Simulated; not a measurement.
# Cl⁺ in [Ne] 3s2 3p4: an all-electron calculation

Wanted: eigenvalues, radial structure and energy terms of the chlorine ion Cl+.

The numbers are computed with a radial shooting solver on a logarithmic mesh, Libxc functionals (scalar-relativistic Kohn-Sham, LDA (Slater exchange, Perdew-Wang correlation), spin-polarised, spherical densities, point nucleus; open shells are filled with parallel spins first), except any that are marked as measured or tabulated.

## 1. The atom as given

```
element       : chlorine (Z = 17)
charge        : +1
electrons     : 16
configuration : [Ne] 3s2 3p4
```

The outer shells:

Cl⁺
```
[Ne] core
3s [↑↓]
3p [↑↓][↑ ][↑ ]
```

## 2. Self-consistent calculation

Settings of this run:

```text
Z 17
configuration [Ne] 3s2 3p4 4s0 3d0
relativity scalar-relativistic
functional lda,pw
spin polarised
nucleus point
c 137.035999084
```

Q: Predict the outcome of this run.

**Answer**, as computed:

| quantity | value |
| --- | --- |
| total energy | -459.63795 hartree |
| exchange-correlation share of it | 5.74 % |
| −T/E | 1.0038 |
| highest occupied level | 3p down, -18.421 eV |
| most extended occupied level | 3p down, <r> = 1.73 bohr |
| radius at density 0.001 e/bohr³ | 3.57 bohr |
| maxima of the radial density | 3 |
| ionisation energy, NIST | 23.814 (exp.) eV |

**Reading.** 3 principal shells are occupied and 3 maxima appear in the radial density. −T/E is 1.004: with relativity the kinetic term as defined here no longer equals −E. Minus the highest eigenvalue, 18.421 eV, is 77 % of the tabulated ionisation energy (23.814 eV); the potential of a semilocal functional falls off too fast, so its top eigenvalue is too shallow. Open shells are spherical and high-spin; term and fine-structure splittings are not resolved.

**Sources of the measured values.**

NIST reports: ionisation energy of Cl⁺ 23.8136 eV.

Timing: the run behind this took 0.12 s of wall time on one thread (processor not recorded).
